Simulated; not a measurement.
# C₂H₅IO: a spread of methods and bases

Aim: run C₂H₅IO under a spread of inputs, and see what each costs and gives.

The runs use an electronic-structure code, Gaussian basis; the settings change from run to run.

### Step 1. The geometry

The structure was relaxed beforehand with PBE0-D4 in a triple-zeta def2 set. I takes a core potential in def2 sets; no spin-orbit term is included.

SMILES `COCI`, 9 atoms, charge 0, spin multiplicity 1.

Atoms are counted from 1 here; the program's logs count them from 0.

Bond lengths: C1–O2 1.411 Å, C1–H5 1.096 Å, C1–H6 1.088 Å, C1–H7 1.095 Å, O2–C3 1.354 Å, C3–I4 2.211 Å, C3–H8 1.085 Å, C3–H9 1.092 Å. Angles: O2–C1–H5 110.9°, O2–C1–H6 106.9°, O2–C1–H7 110.4°, H5–C1–H6 109.7°, H5–C1–H7 109.2°, H6–C1–H7 109.8°, C1–O2–C3 114.8°, O2–C3–I4 113.9°, O2–C3–H8 109.4°, O2–C3–H9 114.0°, I4–C3–H8 103.6°, I4–C3–H9 102.8°, H8–C3–H9 112.6°.

### Step 2. PBE-QIDH/def2-TZVPP

Options: atoms shaken by 0.15 Å, the search for lower states set to light.

The input, in.yaml:

```yaml
crystal:
  periodic: [false, false, false]
  atoms:
    - {symbol: C, position_ang: [0.348488, 0.538999, -1.150430]}
    - {symbol: O, position_ang: [0.576480, 0.605304, 0.413645]}
    - {symbol: C, position_ang: [0.268647, -0.804626, 0.894028]}
    - {symbol: I, position_ang: [-2.192358, -0.214272, 1.263267]}
    - {symbol: H, position_ang: [0.878505, -0.525678, -1.179961]}
    - {symbol: H, position_ang: [1.028260, 1.233775, -1.395747]}
    - {symbol: H, position_ang: [-0.764569, 0.897023, -1.432896]}
    - {symbol: H, position_ang: [0.478082, -0.315102, 1.822080]}
    - {symbol: H, position_ang: [0.206736, -1.590927, 0.605356]}
basis:
  gaussian: {orbitals: def2-TZVPP}
hamiltonian: {xc: {name: PBE-QIDH}}
scf: {lower_state_search: light}
output: {forces: true}
```

The run is started by

```
$ dft run in.yaml --threads 4 --pin off --events-out ev --progress --plain --max-ram 10444MiB
```

The log of the run, shortened:

```text
Functional definition: PBE-QIDH
  name "PBE-QIDH"
  cite "Brémond, Sancho-García, Pérez-Jiménez & Adamo, J. Chem. Phys. 141, 031101 (2014) doi:10.1063/1.4890314"
  cite "Perdew, Burke & Ernzerhof, Phys. Rev. Lett. 77, 3865 (1996) doi:10.1103/PhysRevLett.77.3865"
[...]
1446 factors; integrals over basis functions are off by at most 9.1e-4 eV
[...]
mean field -12278.73905082 eV, -451.2353372893 hartree, gradient 4.4e-6 eV, S^2 0.000000; 0 other end points of the search recorded, 0 dependent functions left out
7 core orbitals not correlated: weight in the atoms' cores, before any rotation towards them, 1.000 or more for the frozen orbitals, at most 0.000 for the correlated occupied ones
reference -12278.73906203 eV, -451.2353377014 hartree; 18, 18 occupied and 188, 188 virtual orbitals, 1446 factors
second order -33.78418618 eV of doubles, -0.00000000 eV of singles
[...]
Total energy: -12290.00045743 eV, -451.6491863489 hartree
Atom 0 at     0.348488     0.538999    -1.150430 Å, force    -1.462960    -2.739282     3.949497 eV/Å
Atom 1 at     0.576480     0.605304     0.413645 Å, force    -0.967080    -4.570865    -3.880496 eV/Å
Atom 2 at     0.268647    -0.804626     0.894028 Å, force    -1.368040    24.694748     8.570164 eV/Å
Atom 3 at    -2.192358    -0.214272     1.263267 Å, force     1.285210    -1.009949    -0.225498 eV/Å
Atom 4 at     0.878505    -0.525678    -1.179961 Å, force    -2.169154     2.333605    -1.752963 eV/Å
Atom 5 at     1.028260     1.233775    -1.395747 Å, force     2.210647     2.468024    -1.714217 eV/Å
Atom 6 at    -0.764569     0.897023    -1.432896 Å, force     2.732984    -1.806076     0.702160 eV/Å
Atom 7 at     0.478082    -0.315102     1.822080 Å, force     0.253414    -2.626474     1.704967 eV/Å
Atom 8 at     0.206736    -1.590927     0.605356 Å, force    -0.515021   -16.743731    -7.353615 eV/Å
Dipole moment:     0.614260    -0.160474    -0.450116 e Å
```

Run time: 14 s. Hardware: 4 threads of Arm Neoverse V1, shared host; peak memory 0.71 GiB.

Largest force 26.175 eV/Å, dipole 3.74 D.

### Step 3. B2PLYP/def2-TZVP

This run has finite nuclei.

The input, in.yaml:

```yaml
crystal:
  periodic: [false, false, false]
  atoms:
    - {symbol: C, position_ang: [0.430707, 0.548448, -0.996607]}
    - {symbol: O, position_ang: [0.547365, 0.531096, 0.409431]}
    - {symbol: C, position_ang: [-0.082316, -0.501988, 1.017891]}
    - {symbol: I, position_ang: [-2.286272, -0.331419, 1.017997]}
    - {symbol: H, position_ang: [0.775074, -0.398219, -1.429139]}
    - {symbol: H, position_ang: [1.054927, 1.363971, -1.356477]}
    - {symbol: H, position_ang: [-0.610036, 0.720773, -1.291179]}
    - {symbol: H, position_ang: [0.173246, -0.510086, 2.072492]}
    - {symbol: H, position_ang: [0.085705, -1.468876, 0.538491]}
basis:
  gaussian: {orbitals: def2-TZVP, nuclear_model: gaussian}
hamiltonian: {xc: {name: B2PLYP}}
```

The command is unchanged.

The log of the run, shortened:

```text
Functional definition: B2PLYP
  name "B2PLYP"
  cite "Grimme, J. Chem. Phys. 124, 034108 (2006) doi:10.1063/1.2148954"
  cite "Becke, Phys. Rev. A 38, 3098 (1988) doi:10.1103/PhysRevA.38.3098"
  cite "Lee, Yang & Parr, Phys. Rev. B 37, 785 (1988) doi:10.1103/PhysRevB.37.785"
[...]
1333 factors; integrals over basis functions are off by at most 1.3e-3 eV
[...]
mean field -12287.54039569 eV, -451.5587807475 hartree, gradient 6.2e-6 eV, S^2 0.000000; 0 other end points of the search recorded, 0 dependent functions left out
7 core orbitals not correlated: weight in the atoms' cores, before any rotation towards them, 1.000 or more for the frozen orbitals, at most 0.000 for the correlated occupied ones
reference -12287.54054964 eV, -451.5587864053 hartree; 18, 18 occupied and 148, 148 virtual orbitals, 1333 factors
second order -34.54301268 eV of doubles, -0.00000000 eV of singles
Total energy: -12296.86716307 eV, -451.9015331268 hartree
```

It took 3.4 s on 4 threads of Arm Neoverse V1, shared host.

### Step 4. wB97X/def2-SVPD

Set apart from the defaults: coordinates scaled by 1.05, the search for lower states set to light.

The input, in.yaml:

```yaml
crystal:
  periodic: [false, false, false]
  atoms:
    - {symbol: C, position_ang: [0.452242, 0.575871, -1.046437]}
    - {symbol: O, position_ang: [0.574733, 0.557651, 0.429902]}
    - {symbol: C, position_ang: [-0.086432, -0.527087, 1.068786]}
    - {symbol: I, position_ang: [-2.400585, -0.347990, 1.068897]}
    - {symbol: H, position_ang: [0.813828, -0.418130, -1.500596]}
    - {symbol: H, position_ang: [1.107674, 1.432169, -1.424301]}
    - {symbol: H, position_ang: [-0.640538, 0.756812, -1.355738]}
    - {symbol: H, position_ang: [0.181908, -0.535590, 2.176116]}
    - {symbol: H, position_ang: [0.089990, -1.542320, 0.565415]}
basis:
  gaussian: {orbitals: def2-SVPD}
hamiltonian: {xc: {name: wB97X}}
scf: {lower_state_search: light}
output: {forces: true}
```

Same command.

The log of the run, shortened:

```text
Functional definition: wB97X
  name "wB97X"
  cite "Chai & Head-Gordon, J. Chem. Phys. 128, 084106 (2008) doi:10.1063/1.2834918"
  cite "Becke, J. Chem. Phys. 107, 8554 (1997) doi:10.1063/1.475007"
[...]
  # The coefficients of nought are those of the uniform gas.
[...]
      + exact_x_lr(omega)
[...]
      + integral(e_c_pw_opposite_spin*poly(b97_u_opposite, 1, cos1, cos2, cos3, cos4))
1463 factors; integrals over basis functions are off by at most 1.3e-3 eV
489 factors; integrals over basis functions are off by at most 3.5e-5 eV
[...]
mean field -12299.88655918 eV, -452.0124938872 hartree, gradient 5.8e-5 eV, S^2 0.000000; 0 other end points of the search recorded, 0 dependent functions left out
[...]
reference -12299.88650873 eV, -452.0124920331 hartree; 25, 25 occupied and 113, 113 virtual orbitals, 1463 factors
Total energy: -12299.88650873 eV, -452.0124920331 hartree
Atom 0 at     0.452242     0.575871    -1.046437 Å, force    -0.042237    -0.079759     0.351724 eV/Å
Atom 1 at     0.574733     0.557651     0.429902 Å, force    -1.324988    -1.789578    -0.850680 eV/Å
Atom 2 at    -0.086432    -0.527087     1.068786 Å, force     0.495658     0.517721    -0.379666 eV/Å
Atom 3 at    -2.400585    -0.347990     1.068897 Å, force     1.258391    -0.033386    -0.050378 eV/Å
Atom 4 at     0.813828    -0.418130    -1.500596 Å, force    -0.431218     1.233649     0.692638 eV/Å
Atom 5 at     1.107674     1.432169    -1.424301 Å, force    -0.817361    -1.093064     0.628188 eV/Å
Atom 6 at    -0.640538     0.756812    -1.355738 Å, force     1.364700    -0.225194     0.512690 eV/Å
Atom 7 at     0.181908    -0.535590     2.176116 Å, force    -0.302177     0.121201    -1.460234 eV/Å
Atom 8 at     0.089990    -1.542320     0.565415 Å, force    -0.200768     1.348411     0.555717 eV/Å
Dipole moment:     0.372920    -0.152459    -0.274271 e Å
```

Wall time 6 s (4 threads of Arm Neoverse V1, shared host); peak memory 0.48 GiB.

Largest force 2.384 eV/Å, dipole 2.34 D.

### Step 5. HSE06/def2-SVPD

This run has D3(BJ) with three-body dispersion.

The input, in.yaml:

```yaml
crystal:
  periodic: [false, false, false]
  atoms:
    - {symbol: C, position_ang: [0.430707, 0.548448, -0.996607]}
    - {symbol: O, position_ang: [0.547365, 0.531096, 0.409431]}
    - {symbol: C, position_ang: [-0.082316, -0.501988, 1.017891]}
    - {symbol: I, position_ang: [-2.286272, -0.331419, 1.017997]}
    - {symbol: H, position_ang: [0.775074, -0.398219, -1.429139]}
    - {symbol: H, position_ang: [1.054927, 1.363971, -1.356477]}
    - {symbol: H, position_ang: [-0.610036, 0.720773, -1.291179]}
    - {symbol: H, position_ang: [0.173246, -0.510086, 2.072492]}
    - {symbol: H, position_ang: [0.085705, -1.468876, 0.538491]}
basis:
  gaussian: {orbitals: def2-SVPD}
hamiltonian: {xc: {name: HSE06}, dispersion: d3bjatm}
output: {forces: true}
```

Same command.

The log of the run, shortened:

```text
Functional definition: HSE06
  name "HSE06"
  cite "Heyd, Scuseria & Ernzerhof, J. Chem. Phys. 118, 8207 (2003) doi:10.1063/1.1564060"
  cite "Krukau, Vydrov, Izmaylov & Scuseria, J. Chem. Phys. 125, 224106 (2006) doi:10.1063/1.2404663"
  cite "Heyd & Scuseria, J. Chem. Phys. 120, 7274 (2004) doi:10.1063/1.1668634"
  cite "Ernzerhof & Perdew, J. Chem. Phys. 109, 3313 (1998) doi:10.1063/1.476928"
  cite "Perdew, Burke & Ernzerhof, Phys. Rev. Lett. 77, 3865 (1996) doi:10.1103/PhysRevLett.77.3865"
  parent pbe
[...]
  # The whole range is PBE's own exchange, as in plane waves. The composition of these papers is wPBEh.
[...]
1463 factors; integrals over basis functions are off by at most 1.3e-3 eV
150 factors; integrals over basis functions are off by at most 5.7e-6 eV
[...]
Total energy: -12295.60159897 eV, -451.8550245040 hartree
Atom 0 at     0.430707     0.548448    -0.996607 Å, force     0.080642     0.052683     0.252837 eV/Å
Atom 1 at     0.547365     0.531096     0.409431 Å, force    -0.102878    -0.132654    -0.097361 eV/Å
Atom 2 at    -0.082316    -0.501988     1.017891 Å, force     0.075599     0.291332    -0.074477 eV/Å
Atom 3 at    -2.286272    -0.331419     1.017997 Å, force    -0.213999     0.022900     0.003853 eV/Å
Atom 4 at     0.775074    -0.398219    -1.429139 Å, force     0.078876    -0.200056    -0.078655 eV/Å
Atom 5 at     1.054927     1.363971    -1.356477 Å, force     0.138188     0.182765    -0.099371 eV/Å
Atom 6 at    -0.610036     0.720773    -1.291179 Å, force    -0.224060     0.043122    -0.056519 eV/Å
Atom 7 at     0.173246    -0.510086     2.072492 Å, force     0.093037    -0.020290     0.277368 eV/Å
Atom 8 at     0.085705    -1.468876     0.538491 Å, force     0.074596    -0.239802    -0.127674 eV/Å
Dipole moment:     0.382238    -0.123386    -0.249862 e Å
```

Run time: 2.9 s. Hardware: 4 threads of Arm Neoverse V1, shared host.

Largest force 0.310 eV/Å, dipole 2.27 D.

### Step 6. r2SCANh/def2-TZVP

Set apart from the defaults: multiplicity 3, atoms shaken by 0.08 Å, D4 dispersion, the search for lower states set to full.

The input, in.yaml:

```yaml
crystal:
  periodic: [false, false, false]
  atoms:
    - {symbol: C, position_ang: [0.411187, 0.551434, -1.033700]}
    - {symbol: O, position_ang: [0.468462, 0.412541, 0.322470]}
    - {symbol: C, position_ang: [-0.048425, -0.494560, 1.225129]}
    - {symbol: I, position_ang: [-2.226720, -0.241082, 0.884361]}
    - {symbol: H, position_ang: [0.969973, -0.258274, -1.423308]}
    - {symbol: H, position_ang: [0.963709, 1.390794, -1.498669]}
    - {symbol: H, position_ang: [-0.758441, 0.677280, -1.220179]}
    - {symbol: H, position_ang: [0.282014, -0.618842, 2.058170]}
    - {symbol: H, position_ang: [0.082029, -1.450643, 0.587424]}
basis:
  gaussian: {orbitals: def2-TZVP}
magnetization: {spin_polarized: true, initial_magnetization: 2}
hamiltonian: {xc: {name: r2SCANh}, dispersion: d4}
scf: {lower_state_search: full}
```

Launched as before.

The log of the run, shortened:

```text
Functional definition: r2SCANh
  name "r2SCANh"
  cite "Bursch, Neugebauer, Ehlert & Grimme, J. Chem. Phys. 156, 134105 (2022) doi:10.1063/5.0086040"
  cite "Furness, Kaplan, Ning, Perdew & Sun, J. Phys. Chem. Lett. 11, 8208 (2020) doi:10.1021/acs.jpclett.0c02405"
  cite "Furness, Kaplan, Ning, Perdew & Sun, J. Phys. Chem. Lett. 11, 9248 (2020) doi:10.1021/acs.jpclett.0c03077"
  parent r2scan
[...]
1098 factors; their error is unknown
[...]
mean field -12298.79430207 eV, -451.9723541789 hartree, gradient 4.6e-6 eV, S^2 2.009690; 13 other end points of the search recorded, 0 dependent functions left out
reference -12298.79431448 eV, -451.9723546351 hartree; 26, 24 occupied and 147, 149 virtual orbitals, 1098 factors
Total energy: -12298.83880265 eV, -451.9739895451 hartree
```

Run time: 69 s. Hardware: 4 threads of Arm Neoverse V1, shared host; peak memory 0.76 GiB.

⟨S²⟩ 2.010.

### Step 7. wB97M-V/def2-SVP

Set apart from the defaults: density fitting with def2-universal-jkfit, finite nuclei, the search for lower states set to light.

The input, in.yaml:

```yaml
crystal:
  periodic: [false, false, false]
  atoms:
    - {symbol: C, position_ang: [0.430707, 0.548448, -0.996607]}
    - {symbol: O, position_ang: [0.547365, 0.531096, 0.409431]}
    - {symbol: C, position_ang: [-0.082316, -0.501988, 1.017891]}
    - {symbol: I, position_ang: [-2.286272, -0.331419, 1.017997]}
    - {symbol: H, position_ang: [0.775074, -0.398219, -1.429139]}
    - {symbol: H, position_ang: [1.054927, 1.363971, -1.356477]}
    - {symbol: H, position_ang: [-0.610036, 0.720773, -1.291179]}
    - {symbol: H, position_ang: [0.173246, -0.510086, 2.072492]}
    - {symbol: H, position_ang: [0.085705, -1.468876, 0.538491]}
basis:
  gaussian: {orbitals: def2-SVP, fitting: {mean_field: def2-universal-jkfit}, nuclear_model: gaussian}
hamiltonian: {xc: {name: wB97M-V}}
scf: {lower_state_search: light}
output: {forces: true}
```

The command is unchanged.

The log of the run, shortened:

```text
Functional definition: wB97M-V
  name "wB97M-V"
  cite "Mardirossian & Head-Gordon, J. Chem. Phys. 144, 214110 (2016) doi:10.1063/1.4952647"
  cite "Becke, J. Chem. Phys. 107, 8554 (1997) doi:10.1063/1.475007"
  cite "Vydrov & Van Voorhis, J. Chem. Phys. 133, 244103 (2010) doi:10.1063/1.3521275"
  # Of w^i u^j: cxij and so on, Table III.
[...]
  gx(w, u) = 1 - cx + cx01*u + cx10*w
  gss(w, u) = css00 + css04*u^4 + css10*w + css20*w^2 + css43*w^4*u^3
  gos(w, u) = cos00 + cos10*w + (cos20 + cos21*u)*w^2 + (cos60 + cos61*u)*w^6
[...]
      + integral(e_c_pw_mod_opposite_spin*gos(b97_w_opposite, b97_u_opposite)) + vv10(b, c)
535 factors; integrals over basis functions are off by at most 2.4e-1 eV
535 factors; integrals over basis functions are off by at most 3.1e-7 eV
[...]
Total energy: -12297.21343390 eV, -451.9142583452 hartree
Atom 0 at     0.430707     0.548448    -0.996607 Å, force     0.057332     0.037306     0.353125 eV/Å
Atom 1 at     0.547365     0.531096     0.409431 Å, force     0.000123     0.009986    -0.061209 eV/Å
Atom 2 at    -0.082316    -0.501988     1.017891 Å, force    -0.117980     0.265130    -0.103258 eV/Å
Atom 3 at    -2.286272    -0.331419     1.017997 Å, force    -0.100629     0.015261     0.007851 eV/Å
Atom 4 at     0.775074    -0.398219    -1.429139 Å, force     0.079673    -0.217696    -0.141945 eV/Å
Atom 5 at     1.054927     1.363971    -1.356477 Å, force     0.138711     0.191926    -0.136885 eV/Å
Atom 6 at    -0.610036     0.720773    -1.291179 Å, force    -0.236840     0.040651    -0.117383 eV/Å
Atom 7 at     0.173246    -0.510086     2.072492 Å, force     0.096398    -0.056517     0.289088 eV/Å
Atom 8 at     0.085705    -1.468876     0.538491 Å, force     0.083210    -0.286047    -0.089383 eV/Å
Dipole moment:     0.362658    -0.139322    -0.250650 e Å
```

Wall time 3.6 s (4 threads of Arm Neoverse V1, shared host).

Largest force 0.360 eV/Å, dipole 2.22 D.

### Step 8. r2SCANh/def2-TZVPP

This run has finite nuclei, D3(BJ) with three-body dispersion.

in.yaml: that of step 7 with these lines changed.

```diff
@@ -13,5 +13,3 @@
 basis:
-  gaussian: {orbitals: def2-SVP, fitting: {mean_field: def2-universal-jkfit}, nuclear_model: gaussian}
-hamiltonian: {xc: {name: wB97M-V}}
-scf: {lower_state_search: light}
-output: {forces: true}
+  gaussian: {orbitals: def2-TZVPP, nuclear_model: gaussian}
+hamiltonian: {xc: {name: r2SCANh}, dispersion: d3bjatm}
```

Launched as before.

The log of the run, shortened:

```text
Functional definition: r2SCANh
  name "r2SCANh"
  cite "Bursch, Neugebauer, Ehlert & Grimme, J. Chem. Phys. 156, 134105 (2022) doi:10.1063/5.0086040"
  cite "Furness, Kaplan, Ning, Perdew & Sun, J. Phys. Chem. Lett. 11, 8208 (2020) doi:10.1021/acs.jpclett.0c02405"
  cite "Furness, Kaplan, Ning, Perdew & Sun, J. Phys. Chem. Lett. 11, 9248 (2020) doi:10.1021/acs.jpclett.0c03077"
  parent r2scan
[...]
1173 factors; their error is unknown
[...]
mean field -12305.27792939 eV, -452.2106230882 hartree, gradient 1.2e-5 eV, S^2 0.000000; 0 other end points of the search recorded, 0 dependent functions left out
reference -12305.27793926 eV, -452.2106234507 hartree; 25, 25 occupied and 188, 188 virtual orbitals, 1173 factors
Total energy: -12305.33090784 eV, -452.2125700102 hartree
```

Run time: 4.1 s. Hardware: 4 threads of Arm Neoverse V1, shared host.

### Step 9. B2GP-PLYP/ANO-RCC-VTZP

Options: the search for lower states set to light.

in.yaml: that of step 8 with these lines changed.

```diff
@@ -13,3 +13,5 @@
 basis:
-  gaussian: {orbitals: def2-TZVPP, nuclear_model: gaussian}
-hamiltonian: {xc: {name: r2SCANh}, dispersion: d3bjatm}
+  gaussian: {orbitals: ANO-RCC-VTZP}
+hamiltonian: {xc: {name: B2GP-PLYP}}
+scf: {lower_state_search: light}
+output: {forces: true}
```

The command is unchanged.

The log of the run, shortened:

```text
Functional definition: B2GP-PLYP
  name "B2GP-PLYP"
  cite "Karton, Tarnopolsky, Lamère, Schatz & Martin, J. Phys. Chem. A 112, 12868 (2008) doi:10.1021/jp801805p"
  cite "Becke, Phys. Rev. A 38, 3098 (1988) doi:10.1103/PhysRevA.38.3098"
  cite "Lee, Yang & Parr, Phys. Rev. B 37, 785 (1988) doi:10.1103/PhysRevB.37.785"
[...]
1479 factors; integrals over basis functions are off by at most 1.1e-3 eV
[...]
mean field -197792.82458895 eV, -7268.7522348521 hartree, gradient 1.8e-6 eV, S^2 0.000000; 0 other end points of the search recorded, 0 dependent functions left out
21 core orbitals not correlated: weight in the atoms' cores, before any rotation towards them, 1.000 or more for the frozen orbitals, at most 0.000 for the correlated occupied ones
reference -197792.82472504 eV, -7268.7522398532 hartree; 18, 18 occupied and 189, 189 virtual orbitals, 1479 factors
second order -36.97524950 eV of doubles, -0.00000000 eV of singles
[...]
Total energy: -197806.13581486 eV, -7269.2414133815 hartree
Relativity: scalar
Atom 0 at     0.430707     0.548448    -0.996607 Å, force    -0.045644     0.030697    -0.424939 eV/Å
Atom 1 at     0.547365     0.531096     0.409431 Å, force     0.137832     0.183487     0.081313 eV/Å
Atom 2 at    -0.082316    -0.501988     1.017891 Å, force    -0.065110    -0.359954     0.236563 eV/Å
Atom 3 at    -2.286272    -0.331419     1.017997 Å, force    -0.000309     0.005427     0.002865 eV/Å
Atom 4 at     0.775074    -0.398219    -1.429139 Å, force    -0.049730     0.151122     0.086168 eV/Å
Atom 5 at     1.054927     1.363971    -1.356477 Å, force    -0.106593    -0.143258     0.073915 eV/Å
Atom 6 at    -0.610036     0.720773    -1.291179 Å, force     0.185348    -0.031229     0.061290 eV/Å
Atom 7 at     0.173246    -0.510086     2.072492 Å, force    -0.042889    -0.001898    -0.193620 eV/Å
Atom 8 at     0.085705    -1.468876     0.538491 Å, force    -0.012906     0.165606     0.076444 eV/Å
Dipole moment:     0.379426    -0.130548    -0.251486 e Å
```

It took 35 s on 4 threads of Arm Neoverse V1, shared host; peak memory 0.99 GiB.

Largest force 0.436 eV/Å, dipole 2.27 D.

### Step 10. The runs in one table

```
                 level  charge  multiplicity  geometry  functions  energy (eV)   time
   PBE-QIDH/def2-TZVPP       0             1    shaken        213   -12290.000   14 s
      B2PLYP/def2-TZVP       0             1   relaxed        173   -12296.867  3.4 s
       wB97X/def2-SVPD       0             1    scaled        138   -12299.887    6 s
       HSE06/def2-SVPD       0             1   relaxed        138   -12295.602  2.9 s
     r2SCANh/def2-TZVP       0             3    shaken        173   -12298.839   69 s
      wB97M-V/def2-SVP       0             1   relaxed         93   -12297.213  3.6 s
    r2SCANh/def2-TZVPP       0             1   relaxed        213   -12305.331  4.1 s
B2GP-PLYP/ANO-RCC-VTZP       0             1   relaxed        228  -197806.136   35 s
```

### Step 11. Summary of results

| quantity | value |
| --- | --- |
| runs | 8 |
| quickest | HSE06/def2-SVPD, 2.9 s |
| slowest | r2SCANh/def2-TZVP, 69 s |
| spread of total energies, same state and geometry | 185510.5 eV |
| dipole, same state and geometry | 2.22 to 2.27 D |

In words: r2SCANh/def2-TZVP took 24 times as long as HSE06/def2-SVPD. The jobs differ in tasks and options as well as level. Total energies at one charge and spin differ by 185511 eV between levels, so only differences within one level mean anything. Some of these runs are scalar-relativistic and others not, which shifts the totals of all-electron atoms past neon by eV; core potentials, where a basis has them, take the core out of the total altogether. At the PBE0-D4/def2-TZVP geometry and in the same state, runs without warnings or point charges leave forces up to 0.44 eV/Å (B2GP-PLYP/ANO-RCC-VTZP), against 26.2 eV/Å where the atoms were moved. At that geometry and state the dipole changes by 2 % between the lowest and highest value.
